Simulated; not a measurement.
# NaCl: response to strain, part 2 of 2

NaCl is deformed so: zz strain of -1 %. What stress and forces result, by LAPW, PAW and all-electron datasets made for the crystal?

DFT PBE; a database cell (COD). «Crystal datasets» are all-electron PAW datasets made for this crystal. Earlier steps stand in the parts before.

## Step 5: All-electron PAW on datasets made for the crystal

The input, input.yaml:

```yaml
crystal:
  lattice:
    - [2.86, 0.0, 0.0]
    - [0.0, 2.86, 0.0]
    - [0.0, 0.0, 2.8314]
  atoms:
    - { symbol: Na, position: [0.0, 0.0, 0.0] }
    - { symbol: Cl, position: [0.5, 0.5, 0.5] }
kpoints:
  mp_grid: { grid: [8, 8, 8] }
scf:
  occupations: { method: fermi_dirac, width: 0.02 }
hamiltonian:
  xc: pbe
  pseudopotentials: { kind: all_electron, datasets: crystal }
output:
  forces: true
  stress: true
  eigenvalues: true
  efg: { contact_densities: true }
```

Command:

```sh
$ dft run input.yaml --threads 1 --pin off --max-ram 3072MiB --backend cpu --events-out ev --progress --plain --runs-dir out
```

Standard output:

```text
hamiltonian.pseudopotentials.datasets: crystal makes datasets for this crystal and solves the spheres of its atoms anew in each pass: cutoff 300.0 eV, the density's 1200.0 eV; for an error of 0.50 meV an atom under PBE, 1.0 meV for the cell; an energy difference from a run of another recipe may be off by several times the error for the cell, under r2SCAN by more, where some 0.1 meV an atom stays at smaller errors; Na in spheres of 1.238 Å, 9 of its electrons in bands; Cl in spheres of 1.222 Å, 7 of its electrons in bands
Engine: dft
Pseudopotentials: kind: all_electron
Pseudopotential: Na, paw, valence charge 9, recommended cutoff 300 eV (normal), Koelling and Harmon's equation, gaussian nucleus
Pseudopotential: Cl, paw, valence charge 7, recommended cutoff 300 eV (normal), Koelling and Harmon's equation, gaussian nucleus
Functional definition: PBE
  parameter kappa = 0.804
  parameter beta = 0.06672455060314922
  exchange = pbe_x(kappa = kappa, mu = beta*pi^2/3)
  correlation = pbe_c(beta = beta)
Crystal: 2 atoms, lattice volume = 23.160 Å³
Basis set: ecut = 300 eV, 255 PW (Γ), exchange–correlation on 36×36×32 points (8 copies of the dense FFT grid, shifted against one another)
Bands: 12, of which v1, the nominal top of the filled ones, is band 8 counted from 1 (7 counted from 0)
Symmetry: 16 space group operations
Space group: P4/mmm (ITA 123), of the structure as read, at distance tolerance 2.9e-5 Å
k-points: 75 of 512
Non-local potential: Na, projectors of the file, l = 0: 2, l = 1: 2
Non-local potential: Cl, projectors of the file, l = 0: 1, l = 1: 1, l = 2: 2
PAW form: soft (Blöchl's): semilocal exchange-correlation on the pseudo side does not see the compensation charge
PAW one-centre angular grid: Na, 110 points (default); XC on its mesh's 1983 points in the sphere
PAW one-centre angular grid: Cl, 110 points (default); XC on its mesh's 1941 points in the sphere
Initial density: superposition of atomic densities (neutral atoms: chi_scale 0, normalization atom)
Initial wavefunctions: pseudopotential atomic-orbital guess
Functional: x = pbe(κ = 0.804, μ = 0.2195149727645171), c = pbe(β = 0.06672455060314922)
iter 1 solved again at ethr=4.84e-3 eV; its pass at ethr=1.00e-1 eV (dr2=7.74e-1 eV) is discarded
SCF iter   1: F=—  HF=-16979.463732 eV  |F-HF|=—  |Δ(HF+E_count)|=         —  Δρ=4.47e-2  dr2=7.54e-1  ethr=4.84e-3  ⟨swp⟩=2.5  Hψ=4822  notcnv=0
preconditioner: auto → none  [insulator: Δε(μ)=5.060 eV  Ē_g=23.126 eV  σ=0.020 eV  W_gap=1.00  n_scr=6 (ndim 8)  ℏωp=28.9 eV  f_vac=0.000  D(μ)=0.00/eV (n_scr^D=0)  ε∞_Penn≈2.6]
iter 2 solved again at ethr=2.48e-4 eV; its pass at ethr=4.71e-3 eV (dr2=3.96e-2 eV) is discarded
SCF iter   2: F=—  HF=-16979.084887 eV  |F-HF|=—  |Δ(HF+E_count)|=   3.79e-1  Δρ=1.28e-2  dr2=3.93e-2  ethr=2.48e-4  ⟨swp⟩=2.3  Hψ=4403  notcnv=0  defer=11
SCF iter   3: F=—  HF=-16979.075781 eV  |F-HF|=—  |Δ(HF+E_count)|=   9.11e-3  Δρ=3.96e-3  dr2=2.46e-3  ethr=2.46e-4  ⟨swp⟩=2.3  Hψ=1822  notcnv=0  defer=10
SCF iter   4: F=—  HF=-16979.077405 eV  |F-HF|=—  |Δ(HF+E_count)|=   1.62e-3  Δρ=1.02e-3  dr2=1.08e-4  ethr=1.54e-5  ⟨swp⟩=3.2  Hψ=2112  notcnv=0  defer=10
SCF iter   5: F=—  HF=-16979.078407 eV  |F-HF|=—  |Δ(HF+E_count)|=   1.00e-3  Δρ=2.86e-4  dr2=9.38e-6  ethr=6.76e-7  ⟨swp⟩=3.0  Hψ=2203  notcnv=0  defer=4
SCF iter   6: F=—  HF=-16979.078269 eV  |F-HF|=—  |Δ(HF+E_count)|=   1.37e-4  Δρ=8.75e-5  dr2=1.08e-6  ethr=5.86e-8  ⟨swp⟩=3.1  Hψ=2011  notcnv=0  defer=4
SCF iter   7: F=—  HF=-16979.078273 eV  |F-HF|=—  |Δ(HF+E_count)|=   3.60e-6  Δρ=6.23e-6  dr2=2.33e-9  ethr=6.76e-9  ⟨swp⟩=3.0  Hψ=2114  notcnv=0  defer=2
SCF iter   8: F=-16979.078273 eV  HF=-16979.078273 eV  |F-HF|=2.66e-9  |Δ(HF+E_count)|=   3.76e-9  Δρ=1.25e-6  dr2=2.65e-10  ethr=1.46e-11  ⟨swp⟩=3.0  Hψ=2118  notcnv=0  defer=2
SCF 1 converged in 8 iterations: F = -16979.078270 eV  dr2 = 2.65e-10
SCF converged after 8 iterations
Free energy (F): -16979.078270 eV
Harris-Foulkes:  -16979.078270 eV  (|F-HF|=2.66e-9)
Internal energy: -16979.078270 eV  (E = F + TS)
E sigma→0 (E₀):  -16979.078270 eV
Past the cutoff: the bands carry plane waves up to 1.75 times it, of which those up to 1.5 times it add -0.000296 eV an atom, each by itself; the spheres take 0.000084 eV an atom off the energy for waves past 1.75 times it
By the cutoff:   a pressure is off by up to 0.005 GPa (1.2 times the spheres' own share and the shells' term, over an atom's volume, and 0.004 GPa: a bound that held against runs at twice the plane waves)
Past the cutoffs: a stress includes 0.0028 GPa for waves and charges beyond them, in addition to the slope of what the spheres take
In the spheres:  the bands' charges fall short by 8.1e-8 e at most (sound up to 1e-3)
Fermi energy:    13.076024 eV
--- Per-component energies (eV) ---
  The terms above E_closure are by the made datasets' own strengths, without shells solved beside the bands.
--- Forces (eV/Å), atoms counted from 1 ---
  atom   1  Na    -0.00000000    -0.00000000     0.00000000
  atom   2  Cl     0.00000000    -0.00000000     0.00000000
  max |Σ_I F_I| component: 5.52e-30 eV/Å
--- Stress (GPa, compression-positive) ---
       66.631326       0.000000       0.000000
        0.000000      66.631326       0.000000
        0.000000       0.000000      69.332997
  P = ⅓ Tr σ = 67.5319 GPa (675.319 kbar)
--- PAW observables at the nuclei: V_zz in 10²¹ V/m², potentials from the cell's mean, atoms counted from 1 ---
  atom   1  Na V_zz =    +0.065704   η = 0.0000   by run symmetry: allowed
            electrostatic potential = -983.208818 V   contact ρ = 5908.508751 e/Å³
  atom   2  Cl V_zz =    -0.576247   η = 0.0000   by run symmetry: allowed
            electrostatic potential = -1780.789280 V   contact ρ = 24117.417235 e/Å³
--- Band table (eV; the first three rows and the last of 75) ---
  k-point 0: bands = ["-40.0636", "-11.9120", "-11.9120", "-11.9038", "-6.1639", "9.5412", "9.5412", "9.7244", "17.3465", "17.4536"]
  k-point 1: bands = ["-40.0596", "-11.9763", "-11.9062", "-11.9062", "-5.9527", "8.5140", "9.6096", "9.6096", "17.5928", "18.0714"]
  k-point 2: bands = ["-40.0500", "-12.1423", "-11.8922", "-11.8922", "-5.4026", "6.3578", "9.7830", "9.7830", "18.2997", "18.8414"]
  k-point 74: bands = ["-39.9926", "-12.1056", "-12.0899", "-12.0899", "-2.5075", "5.9777", "6.0598", "6.0598", "17.0916", "17.0916"]
```

Wall time 3.9 s (1 thread of Intel Xeon 6975P-C (Granite Rapids), shared host); peak memory 0.45 GiB.

Result: pressure 67.53 GPa; gap on the k mesh 4.24 eV; Vzz Na1 0.07 (η = 0.00), Cl2 -0.58 (η = 0.00) (10²¹ V/m²).

## Step 6: Stress and forces compared

Stress (GPa, compression positive):

| method | xx | yy | zz | yz | xz | xy |
| --- | --- | --- | --- | --- | --- | --- |
| LAPW | 66.63 | 66.63 | 69.33 | 0.00 | 0.00 | 0.00 |
| PAW | 66.61 | 66.61 | 69.31 | 0.00 | 0.00 | 0.00 |
| crystal datasets | 66.63 | 66.63 | 69.33 | 0.00 | 0.00 | 0.00 |

| method | pressure (GPa) | gap on the k mesh (eV) | Vzz Na1 (10²¹ V/m²) | Vzz Cl2 (10²¹ V/m²) | SCF cycles, all passes |
| --- | --- | --- | --- | --- | --- |
| LAPW | 67.53 | 4.24 | – | – | 6 |
| PAW | 67.51 | 4.24 | 0.07 | -0.59 | 6 |
| crystal datasets | 67.53 | 4.24 | 0.07 | -0.58 | 8 |

## Step 7: What came out

What follows sums up all 2 parts.

| quantity | value |
| --- | --- |
| pressure | LAPW 67.53, PAW 67.51, crystal datasets 67.53 GPa |
| largest shear or deviatoric stress (LAPW) | 1.80 GPa |

The largest part of the stress beyond the pressure is 1.80 GPa in size, in the zz component; the atoms are carried along and not relaxed. No run of the undeformed cell stands beside it, so the pressure holds what the given cell had before the change. PAW: stress within 0.02 GPa of LAPW. Crystal datasets: stress within 0.01 GPa of LAPW.
